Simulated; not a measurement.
**C2H6OSi: one molecule under many settings**

Aim: run C2H6OSi under a spread of inputs, and see what each costs and gives.

The runs use an electronic-structure code, Gaussian basis; the settings change from run to run.

## (1) The molecule

An earlier PBE0-D4 in a triple-zeta def2 set relaxation fixed the geometry.

SMILES `O/C=C/[SiH3]`, 10 atoms, charge 0, spin multiplicity 1.

Atoms are counted from 1 here; the program's logs count them from 0.

Bond lengths: O1–C2 1.345 Å, O1–H5 0.964 Å, C2–C3 1.334 Å, C2–H6 1.086 Å, C3–Si4 1.844 Å, C3–H7 1.090 Å, Si4–H8 1.489 Å, Si4–H9 1.488 Å, Si4–H10 1.489 Å. Angles: C2–O1–H5 109.2°, O1–C2–C3 127.2°, O1–C2–H6 110.3°, C3–C2–H6 122.5°, C2–C3–Si4 121.6°, C2–C3–H7 118.3°, Si4–C3–H7 120.0°, C3–Si4–H8 111.7°, C3–Si4–H9 108.5°, C3–Si4–H10 111.7°, H8–Si4–H9 108.9°, H8–Si4–H10 107.1°, H9–Si4–H10 108.9°.

## (2) B3LYP/def2-TZVPP

Set apart from the defaults: charge -1, multiplicity 2.

in.yaml

```yaml
crystal:
  periodic: [false, false, false]
  atoms:
    - {symbol: O, position_ang: [-0.952345, 2.158342, -0.786789]}
    - {symbol: C, position_ang: [-0.351787, 1.180403, -0.084587]}
    - {symbol: C, position_ang: [-0.185248, -0.091776, -0.451375]}
    - {symbol: Si, position_ang: [0.666934, -1.309492, 0.640226]}
    - {symbol: H, position_ang: [-1.260310, 1.802377, -1.627724]}
    - {symbol: H, position_ang: [0.002382, 1.563556, 0.867900]}
    - {symbol: H, position_ang: [-0.567651, -0.404526, -1.423176]}
    - {symbol: H, position_ang: [-0.223351, -2.449791, 0.992642]}
    - {symbol: H, position_ang: [1.080019, -0.615828, 1.890151]}
    - {symbol: H, position_ang: [1.874459, -1.884367, -0.014368]}
basis:
  gaussian: {orbitals: def2-TZVPP}
total_charge: -1
magnetization: {spin_polarized: true, initial_magnetization: 1}
hamiltonian: {xc: {name: B3LYP}}
output: {forces: true}
```

Launch:

```sh
$ dft run in.yaml --threads 2 --pin off --events-out ev --progress --plain --max-ram 4352MiB
```

Standard output, shortened:

```text
Functional definition: B3LYP
  name "B3LYP"
  cite "Stephens, Devlin, Chabalowski & Frisch, J. Phys. Chem. 98, 11623 (1994) doi:10.1021/j100096a001"
  cite "Becke, Phys. Rev. A 38, 3098 (1988) doi:10.1103/PhysRevA.38.3098"
  cite "Lee, Yang & Parr, Phys. Rev. B 37, 785 (1988) doi:10.1103/PhysRevB.37.785"
  cite "Vosko, Wilk & Nusair, Can. J. Phys. 58, 1200 (1980) doi:10.1139/p80-159"
[...]
1156 factors; their error is unknown
[...]
mean field -12096.53792465 eV, -444.5395694030 hartree, gradient 3.3e-6 eV, S^2 0.754389; 10 other end points of the search recorded, 0 dependent functions left out
[...]
reference -12096.53822021 eV, -444.5395802646 hartree; 21, 20 occupied and 198, 199 virtual orbitals, 1156 factors
Total energy: -12096.53822021 eV, -444.5395802646 hartree
Atom 0 at    -0.952345     2.158342    -0.786789 Å, force    -0.389087     1.580053     0.005994 eV/Å
Atom 1 at    -0.351787     1.180403    -0.084587 Å, force     1.174480     1.493747     1.134421 eV/Å
Atom 2 at    -0.185248    -0.091776    -0.451375 Å, force     0.691141    -2.199205    -0.391645 eV/Å
Atom 3 at     0.666934    -1.309492     0.640226 Å, force    -1.032926     0.445501    -0.329424 eV/Å
Atom 4 at    -1.260310     1.802377    -1.627724 Å, force    -0.685095    -0.479163    -0.824010 eV/Å
Atom 5 at     0.002382     1.563556     0.867900 Å, force    -0.356100    -0.146392     0.124408 eV/Å
Atom 6 at    -0.567651    -0.404526    -1.423176 Å, force     0.022860     0.010760    -0.052516 eV/Å
Atom 7 at    -0.223351    -2.449791     0.992642 Å, force     0.264270    -0.425430     0.280498 eV/Å
Atom 8 at     1.080019    -0.615828     1.890151 Å, force     0.101885    -0.112807     0.117116 eV/Å
Atom 9 at     1.874459    -1.884367    -0.014368 Å, force     0.208572    -0.167065    -0.064842 eV/Å
Dipole moment:     0.137002     0.039960     0.096615 e Å
```

Run time: 15 s. Hardware: 2 threads of AMD EPYC 9R45, shared host; peak memory 0.92 GiB.

Largest force 2.338 eV/Å, ⟨S²⟩ 0.754.

## (3) RPA/def2-TZVPP

Options: high accuracy.

Changes to in.yaml since step 2:

```diff
@@ -15,5 +15,4 @@
   gaussian: {orbitals: def2-TZVPP}
-total_charge: -1
-magnetization: {spin_polarized: true, initial_magnetization: 1}
-hamiltonian: {xc: {name: B3LYP}}
-output: {forces: true}
+hamiltonian: {xc: {name: r2SCAN}}
+correlation: {method: rpa}
+accuracy: high
```

Launched as before.

Standard output, shortened:

```text
Functional definition: r2SCAN
  name "r2SCAN"
  cite "Furness, Kaplan, Ning, Perdew & Sun, J. Phys. Chem. Lett. 11, 8208 (2020) doi:10.1021/acs.jpclett.0c02405"
  cite "Furness, Kaplan, Ning, Perdew & Sun, J. Phys. Chem. Lett. 11, 9248 (2020) doi:10.1021/acs.jpclett.0c03077"
  parent r2scan
[...]
3890 factors; integrals over basis functions are off by at most 2.9e-8 eV
[...]
mean field -12094.65973198 eV, -444.4705470954 hartree, gradient 7.5e-8 eV, S^2 0.000000; 0 other end points of the search recorded, 0 dependent functions left out
8 core orbitals not correlated: weight in the atoms' cores, before any rotation towards them, 1.000 or more for the frozen orbitals, at most 0.000 for the correlated occupied ones
reference -12055.82288387 eV, -443.0433192519 hartree; 12, 12 occupied and 199, 199 virtual orbitals, 3890 factors
Total energy: -12086.02282009 eV, -444.1531464377 hartree
```

Run time: 14 s. Hardware: 2 threads of AMD EPYC 9R45, shared host; peak memory 1.7 GiB.

## (4) PBE0/def2-SVP

Options: a grid of angular degree 23, D4 dispersion.

Changes to in.yaml since step 3:

```diff
@@ -14,5 +14,3 @@
 basis:
-  gaussian: {orbitals: def2-TZVPP}
-hamiltonian: {xc: {name: r2SCAN}}
-correlation: {method: rpa}
-accuracy: high
+  gaussian: {orbitals: def2-SVP, final_grid: {core_spheres: 8, valence_spheres: 7, degree: 23}}
+hamiltonian: {xc: {name: PBE0}, dispersion: d4}
```

Same command.

Standard output:

```text
Functional definition: PBE0
  name "PBE0"
  cite "Adamo & Barone, J. Chem. Phys. 110, 6158 (1999) doi:10.1063/1.478522"
  cite "Perdew, Burke & Ernzerhof, Phys. Rev. Lett. 77, 3865 (1996) doi:10.1103/PhysRevLett.77.3865"
  parent pbe
  parameter a = 0.25
  parameter kappa = 0.804
  parameter beta = 0.06672455060314922
  exchange = (1 - a)*pbe_x(kappa = kappa, mu = beta*pi^2/3) + a*exact_x
  correlation = pbe_c(beta = beta)
1003 factors; their error is unknown
mean field evaluation 1: about -12077.5090 eV, gradient 4.4e1 eV
mean field evaluation 2: about -12076.6477 eV, gradient 4.7e1 eV
mean field evaluation 4: about -12081.8299 eV, gradient 2.3e0 eV
mean field evaluation 8: about -12081.8434 eV, gradient 2.6e-2 eV
mean field evaluation 16: about -12081.8900 eV, gradient 3.2e-5 eV
mean field -12081.89001637 eV, -444.0012687024 hartree, gradient 3.2e-5 eV, S^2 0.000000; 0 other end points of the search recorded, 0 dependent functions left out
reference -12081.89003790 eV, -444.0012694936 hartree; 20, 20 occupied and 70, 70 virtual orbitals, 1003 factors
Total energy: -12082.03531131 eV, -444.0066081930 hartree
```

It took 0.3 s on 2 threads of AMD EPYC 9R45, shared host.

## (5) RPBE/def2-SVPD

Set apart from the defaults: charge -1, multiplicity 2, restricted open-shell orbitals, a point charge of 0.50 e beside it, D3(BJ) with three-body dispersion.

Changes to in.yaml since step 4:

```diff
@@ -14,3 +14,5 @@
 basis:
-  gaussian: {orbitals: def2-SVP, final_grid: {core_spheres: 8, valence_spheres: 7, degree: 23}}
-hamiltonian: {xc: {name: PBE0}, dispersion: d4}
+  gaussian: {orbitals: def2-SVPD, point_charges: [{charge: 0.50, position_ang: [6.049, -0.720, -0.220]}]}
+total_charge: -1
+magnetization: {spin_polarized: false, initial_magnetization: 1}
+hamiltonian: {xc: {name: RPBE}, dispersion: d3bjatm}
```

The command is unchanged.

Standard output, shortened:

```text
Functional definition: RPBE
  name "RPBE"
  cite "Hammer, Hansen & Nørskov, Phys. Rev. B 59, 7413 (1999) doi:10.1103/PhysRevB.59.7413"
  cite "Perdew, Burke & Ernzerhof, Phys. Rev. Lett. 77, 3865 (1996) doi:10.1103/PhysRevLett.77.3865"
[...]
1135 factors; their error is unknown
[...]
mean field -12089.56775424 eV, -444.2834203651 hartree, gradient 5.0e-6 eV, S^2 0.750000; 12 other end points of the search recorded, 0 dependent functions left out
reference -12089.56780158 eV, -444.2834221046 hartree; 21, 20 occupied and 114, 115 virtual orbitals, 1135 factors
Total energy: -12090.61700316 eV, -444.3219795515 hartree
```

Wall time 8.5 s (2 threads of AMD EPYC 9R45, shared host).

## (6) wPBEh/pcseg-2

Set apart from the defaults: relativity set to scalar, the search for lower states set to off.

Changes to in.yaml since step 5:

```diff
@@ -14,5 +14,5 @@
 basis:
-  gaussian: {orbitals: def2-SVPD, point_charges: [{charge: 0.50, position_ang: [6.049, -0.720, -0.220]}]}
-total_charge: -1
-magnetization: {spin_polarized: false, initial_magnetization: 1}
-hamiltonian: {xc: {name: RPBE}, dispersion: d3bjatm}
+  gaussian: {orbitals: pcseg-2}
+hamiltonian: {xc: {name: wPBEh}, pseudopotentials: {relativity: scalar}}
+scf: {lower_state_search: off}
+output: {forces: true}
```

The command is unchanged.

Standard output, shortened:

```text
Functional definition: wPBEh
  name "wPBEh"
  cite "Heyd, Scuseria & Ernzerhof, J. Chem. Phys. 118, 8207 (2003) doi:10.1063/1.1564060"
  cite "Krukau, Vydrov, Izmaylov & Scuseria, J. Chem. Phys. 125, 224106 (2006) doi:10.1063/1.2404663"
  cite "Heyd & Scuseria, J. Chem. Phys. 120, 7274 (2004) doi:10.1063/1.1668634"
  cite "Ernzerhof & Perdew, J. Chem. Phys. 109, 3313 (1998) doi:10.1063/1.476928"
  cite "Perdew, Burke & Ernzerhof, Phys. Rev. Lett. 77, 3865 (1996) doi:10.1103/PhysRevLett.77.3865"
  parent pbe
[...]
1081 factors; their error is unknown
85 factors; integrals over basis functions are off by at most 1.1e-6 eV
[...]
mean field -12107.57689262 eV, -444.9452439933 hartree, gradient 5.4e-6 eV, S^2 0.000000; 0 other end points of the search recorded, 0 dependent functions left out
[...]
Atom 1 at    -0.351787     1.180403    -0.084587 Å, force     0.041584    -0.061124     0.051967 eV/Å
Atom 2 at    -0.185248    -0.091776    -0.451375 Å, force    -0.005442     0.031964     0.006931 eV/Å
Atom 3 at     0.666934    -1.309492     0.640226 Å, force     0.010853    -0.039943    -0.000211 eV/Å
Atom 4 at    -1.260310     1.802377    -1.627724 Å, force     0.035620     0.057394     0.106262 eV/Å
Atom 5 at     0.002382     1.563556     0.867900 Å, force    -0.019352    -0.013614    -0.047857 eV/Å
Atom 6 at    -0.567651    -0.404526    -1.423176 Å, force     0.015306     0.013303     0.039247 eV/Å
Atom 7 at    -0.223351    -2.449791     0.992642 Å, force     0.032162     0.038488    -0.006794 eV/Å
Atom 8 at     1.080019    -0.615828     1.890151 Å, force    -0.012470    -0.022808    -0.038652 eV/Å
Atom 9 at     1.874459    -1.884367    -0.014368 Å, force    -0.038160     0.019428     0.026943 eV/Å
Dipole moment:    -0.125884     0.027580    -0.246627 e Å
Checks for a lower state left out: stability, starts, cluster_reference, orbital_swaps, neighbouring_geometries, increment
```

Wall time 1.8 s (2 threads of AMD EPYC 9R45, shared host).

Largest force 0.152 eV/Å, dipole 1.34 D.

## (7) B2GP-PLYP/cc-pVDZ

This run has multiplicity 3.

Changes to in.yaml since step 6:

```diff
@@ -14,5 +14,5 @@
 basis:
-  gaussian: {orbitals: pcseg-2}
-hamiltonian: {xc: {name: wPBEh}, pseudopotentials: {relativity: scalar}}
-scf: {lower_state_search: off}
+  gaussian: {orbitals: cc-pVDZ}
+magnetization: {spin_polarized: true, initial_magnetization: 2}
+hamiltonian: {xc: {name: B2GP-PLYP}}
 output: {forces: true}
```

Launched as before.

Standard output, shortened:

```text
Functional definition: B2GP-PLYP
  name "B2GP-PLYP"
  cite "Karton, Tarnopolsky, Lamère, Schatz & Martin, J. Phys. Chem. A 112, 12868 (2008) doi:10.1021/jp801805p"
  cite "Becke, Phys. Rev. A 38, 3098 (1988) doi:10.1103/PhysRevA.38.3098"
  cite "Lee, Yang & Parr, Phys. Rev. B 37, 785 (1988) doi:10.1103/PhysRevB.37.785"
[...]
834 factors; integrals over basis functions are off by at most 9.9e-4 eV
[...]
mean field -12075.38748987 eV, -443.7623052612 hartree, gradient 3.8e-6 eV, S^2 2.013081; 0 other end points of the search recorded, 0 dependent functions left out
8 core orbitals not correlated: weight in the atoms' cores, before any rotation towards them, 1.000 or more for the frozen orbitals, at most 0.000 for the correlated occupied ones
reference -12075.38760844 eV, -443.7623096183 hartree; 13, 11 occupied and 69, 71 virtual orbitals, 834 factors
[...]
Atom 0 at    -0.952345     2.158342    -0.786789 Å, force    -0.546941     0.445244    -0.889479 eV/Å
Atom 1 at    -0.351787     1.180403    -0.084587 Å, force    -0.373098     8.628362     4.063144 eV/Å
Atom 2 at    -0.185248    -0.091776    -0.451375 Å, force     0.894817    -8.414365    -2.856111 eV/Å
Atom 3 at     0.666934    -1.309492     0.640226 Å, force     0.051382    -0.283354    -0.052264 eV/Å
Atom 4 at    -1.260310     1.802377    -1.627724 Å, force    -0.059384    -0.068788    -0.162244 eV/Å
Atom 5 at     0.002382     1.563556     0.867900 Å, force    -0.017055     0.085243     0.012240 eV/Å
Atom 6 at    -0.567651    -0.404526    -1.423176 Å, force    -0.018726    -0.203872    -0.153277 eV/Å
Atom 7 at    -0.223351    -2.449791     0.992642 Å, force    -0.042620    -0.121234     0.046441 eV/Å
Atom 8 at     1.080019    -0.615828     1.890151 Å, force     0.004361     0.013711     0.016961 eV/Å
Atom 9 at     1.874459    -1.884367    -0.014368 Å, force     0.107264    -0.080946    -0.025412 eV/Å
Dipole moment:    -0.136906    -0.076062    -0.327726 e Å
```

Wall time 3 s (2 threads of AMD EPYC 9R45, shared host).

Largest force 9.544 eV/Å, dipole 1.74 D, ⟨S²⟩ 2.013.

## (8) BHLYP/x2c-TZVPPall

This run has charge +1, multiplicity 2, restricted open-shell orbitals, density fitting with def2-universal-jkfit, D4 dispersion.

Changes to in.yaml since step 7:

```diff
@@ -14,5 +14,5 @@
 basis:
-  gaussian: {orbitals: cc-pVDZ}
-magnetization: {spin_polarized: true, initial_magnetization: 2}
-hamiltonian: {xc: {name: B2GP-PLYP}}
-output: {forces: true}
+  gaussian: {orbitals: x2c-TZVPPall, fitting: {mean_field: def2-universal-jkfit}}
+total_charge: 1
+magnetization: {spin_polarized: false, initial_magnetization: 1}
+hamiltonian: {xc: {name: BHLYP}, dispersion: d4}
```

The command is unchanged.

Standard output:

```text
Functional definition: BHLYP
  name "BHLYP"
  cite "Becke, J. Chem. Phys. 98, 1372 (1993) doi:10.1063/1.464304"
  cite "Becke, Phys. Rev. A 38, 3098 (1988) doi:10.1103/PhysRevA.38.3098"
  cite "Lee, Yang & Parr, Phys. Rev. B 37, 785 (1988) doi:10.1103/PhysRevB.37.785"
  parameter a = 0.5
  exchange = (1 - a)*b88_x + a*exact_x
  correlation = lyp_c
463 factors; integrals over basis functions are off by at most 1.1e0 eV
mean field evaluation 1: about -12092.0947 eV, gradient 7.0e1 eV
mean field evaluation 2: about -12092.0931 eV, gradient 7.0e1 eV
mean field evaluation 4: about -12103.8897 eV, gradient 1.9e1 eV
mean field evaluation 8: about -12104.9160 eV, gradient 3.4e-1 eV
mean field evaluation 16: about -12104.9163 eV, gradient 1.9e-4 eV
mean field evaluation 32: about -12104.8306 eV, gradient 4.6e0 eV
mean field -12104.91628943 eV, -444.8474686295 hartree, gradient 4.3e-5 eV, S^2 0.750000; 2 other end points of the search recorded, 0 dependent functions left out
reference -12104.91646872 eV, -444.8474752183 hartree; 20, 19 occupied and 199, 200 virtual orbitals, 463 factors
Total energy: -12105.08935640 eV, -444.8538287233 hartree
Relativity: scalar
```

Run time: 3.1 s. Hardware: 2 threads of AMD EPYC 9R45, shared host; peak memory 0.51 GiB.

## (9) PBE0/pcseg-2

Set apart from the defaults: unrestricted orbitals, relativity set to scalar.

Changes to in.yaml since step 8:

```diff
@@ -14,5 +14,5 @@
 basis:
-  gaussian: {orbitals: x2c-TZVPPall, fitting: {mean_field: def2-universal-jkfit}}
-total_charge: 1
-magnetization: {spin_polarized: false, initial_magnetization: 1}
-hamiltonian: {xc: {name: BHLYP}, dispersion: d4}
+  gaussian: {orbitals: pcseg-2}
+magnetization: {spin_polarized: true, initial_magnetization: 0}
+hamiltonian: {xc: {name: PBE0}, pseudopotentials: {relativity: scalar}}
+output: {forces: true}
```

Same command.

Standard output, shortened:

```text
Functional definition: PBE0
  name "PBE0"
  cite "Adamo & Barone, J. Chem. Phys. 110, 6158 (1999) doi:10.1063/1.478522"
  cite "Perdew, Burke & Ernzerhof, Phys. Rev. Lett. 77, 3865 (1996) doi:10.1103/PhysRevLett.77.3865"
  parent pbe
[...]
1081 factors; their error is unknown
[...]
mean field -12106.74775323 eV, -444.9147736829 hartree, gradient 1.7e-5 eV, S^2 0.000000; 0 other end points of the search recorded, 0 dependent functions left out
[...]
reference -12106.74779405 eV, -444.9147751830 hartree; 20, 20 occupied and 188, 188 virtual orbitals, 1081 factors
Total energy: -12106.74779405 eV, -444.9147751830 hartree
Relativity: scalar
Atom 0 at    -0.952345     2.158342    -0.786789 Å, force    -0.052511    -0.025101    -0.123157 eV/Å
Atom 1 at    -0.351787     1.180403    -0.084587 Å, force     0.028309    -0.040442     0.035921 eV/Å
Atom 2 at    -0.185248    -0.091776    -0.451375 Å, force    -0.002456     0.017031     0.004773 eV/Å
Atom 3 at     0.666934    -1.309492     0.640226 Å, force     0.007665    -0.032981    -0.002946 eV/Å
Atom 4 at    -1.260310     1.802377    -1.627724 Å, force     0.037665     0.049351     0.106009 eV/Å
Atom 5 at     0.002382     1.563556     0.867900 Å, force    -0.015801    -0.009044    -0.037898 eV/Å
Atom 6 at    -0.567651    -0.404526    -1.423176 Å, force     0.011747     0.010719     0.030387 eV/Å
Atom 7 at    -0.223351    -2.449791     0.992642 Å, force     0.026902     0.032782    -0.004766 eV/Å
Atom 8 at     1.080019    -0.615828     1.890151 Å, force    -0.010028    -0.019252    -0.031570 eV/Å
Atom 9 at     1.874459    -1.884367    -0.014368 Å, force    -0.031493     0.016937     0.023246 eV/Å
Dipole moment:    -0.126356     0.028604    -0.247034 e Å
```

It took 2.5 s on 2 threads of AMD EPYC 9R45, shared host; peak memory 0.54 GiB.

Largest force 0.136 eV/Å, dipole 1.34 D, ⟨S²⟩ 0.000.

## (10) BHLYP/STO-3G

Options: unrestricted orbitals, coordinates scaled by 0.92, a grid of angular degree 47, D4 dispersion.

in.yaml

```yaml
crystal:
  periodic: [false, false, false]
  atoms:
    - {symbol: O, position_ang: [-0.876157, 1.985675, -0.723846]}
    - {symbol: C, position_ang: [-0.323644, 1.085971, -0.077820]}
    - {symbol: C, position_ang: [-0.170428, -0.084434, -0.415265]}
    - {symbol: Si, position_ang: [0.613579, -1.204732, 0.589008]}
    - {symbol: H, position_ang: [-1.159486, 1.658187, -1.497506]}
    - {symbol: H, position_ang: [0.002191, 1.438471, 0.798468]}
    - {symbol: H, position_ang: [-0.522239, -0.372164, -1.309322]}
    - {symbol: H, position_ang: [-0.205483, -2.253808, 0.913231]}
    - {symbol: H, position_ang: [0.993617, -0.566562, 1.738939]}
    - {symbol: H, position_ang: [1.724502, -1.733617, -0.013219]}
basis:
  gaussian: {orbitals: STO-3G, final_grid: {core_spheres: 20, valence_spheres: 16, degree: 47}}
magnetization: {spin_polarized: true, initial_magnetization: 0}
hamiltonian: {xc: {name: BHLYP}, dispersion: d4}
output: {forces: true}
```

Launched as before.

Standard output, shortened:

```text
Functional definition: BHLYP
  name "BHLYP"
  cite "Becke, J. Chem. Phys. 98, 1372 (1993) doi:10.1063/1.464304"
  cite "Becke, Phys. Rev. A 38, 3098 (1988) doi:10.1103/PhysRevA.38.3098"
  cite "Lee, Yang & Parr, Phys. Rev. B 37, 785 (1988) doi:10.1103/PhysRevB.37.785"
[...]
388 factors; integrals over basis functions are off by at most 3.9e-5 eV
[...]
mean field -11945.04326297 eV, -438.9722432729 hartree, gradient 6.4e-5 eV, S^2 0.000000; 0 other end points of the search recorded, 0 dependent functions left out
[...]
reference -11945.04339394 eV, -438.9722480862 hartree; 20, 20 occupied and 10, 10 virtual orbitals, 388 factors
Total energy: -11945.25755441 eV, -438.9801183383 hartree
Atom 0 at    -0.876157     1.985675    -0.723846 Å, force    -2.198525    11.687286     1.976316 eV/Å
Atom 1 at    -0.323644     1.085971    -0.077820 Å, force     1.574875     0.316366     3.457255 eV/Å
Atom 2 at    -0.170428    -0.084434    -0.415265 Å, force     0.957367    -5.860042    -1.292745 eV/Å
Atom 3 at     0.613579    -1.204732     0.589008 Å, force     1.224762    -1.963484     1.448849 eV/Å
Atom 4 at    -1.159486     1.658187    -1.497506 Å, force    -2.945622    -3.181768    -7.918510 eV/Å
Atom 5 at     0.002191     1.438471     0.798468 Å, force     1.855020     1.770062     4.856095 eV/Å
Atom 6 at    -0.522239    -0.372164    -1.309322 Å, force    -1.529270    -1.260129    -3.891722 eV/Å
Atom 7 at    -0.205483    -2.253808     0.913231 Å, force    -1.178632    -1.560767     0.518643 eV/Å
Atom 8 at     0.993617    -0.566562     1.738939 Å, force     0.581928     0.848766     1.688941 eV/Å
Atom 9 at     1.724502    -1.733617    -0.013219 Å, force     1.658097    -0.796290    -0.843121 eV/Å
Dipole moment:    -0.102673    -0.008031    -0.218260 e Å
```

It took 0.8 s on 2 threads of AMD EPYC 9R45, shared host.

Largest force 12.055 eV/Å, dipole 1.16 D, ⟨S²⟩ 0.000.

## (11) All runs side by side

| level | charge | multiplicity | geometry | functions | energy (eV) | time |
| --- | --- | --- | --- | --- | --- | --- |
| B3LYP/def2-TZVPP | -1 | 2 | relaxed | 219 | -12096.538 | 15 s |
| RPA/def2-TZVPP | 0 | 1 | relaxed | 219 | -12086.023 | 14 s |
| PBE0/def2-SVP | 0 | 1 | relaxed | 90 | -12082.035 | 0.3 s |
| RPBE/def2-SVPD | -1 | 2 | relaxed, point charge | 135 | -12090.617 | 8.5 s |
| wPBEh/pcseg-2 | 0 | 1 | relaxed | 208 | -12107.577 | 1.8 s |
| B2GP-PLYP/cc-pVDZ | 0 | 3 | relaxed | 90 | -12081.257 | 3 s |
| BHLYP/x2c-TZVPPall | 1 | 2 | relaxed | 219 | -12105.089 | 3.1 s |
| PBE0/pcseg-2 | 0 | 1 | relaxed | 208 | -12106.748 | 2.5 s |
| BHLYP/STO-3G | 0 | 1 | scaled | 30 | -11945.258 | 0.8 s |

## (12) What came out

```
                                         quantity                   value
                                             runs                       9
                                         quickest    PBE0/def2-SVP, 0.3 s
                                          slowest  B3LYP/def2-TZVPP, 15 s
spread of total energies, same state and geometry                 25.5 eV
                  dipole, same state and geometry          1.34 to 1.34 D
```

In words: B3LYP/def2-TZVPP took 50 times as long as PBE0/def2-SVP. The jobs differ in tasks and options as well as level. Total energies at one charge and spin differ by 26 eV between levels, so only differences within one level mean anything. Some of these runs are scalar-relativistic and others not, which shifts the totals of all-electron atoms past neon by eV; core potentials, where a basis has them, take the core out of the total altogether. At the PBE0-D4/def2-TZVP geometry and in the same state, runs without warnings or point charges leave forces up to 0.15 eV/Å (wPBEh/pcseg-2), against 12.1 eV/Å where the atoms were moved.
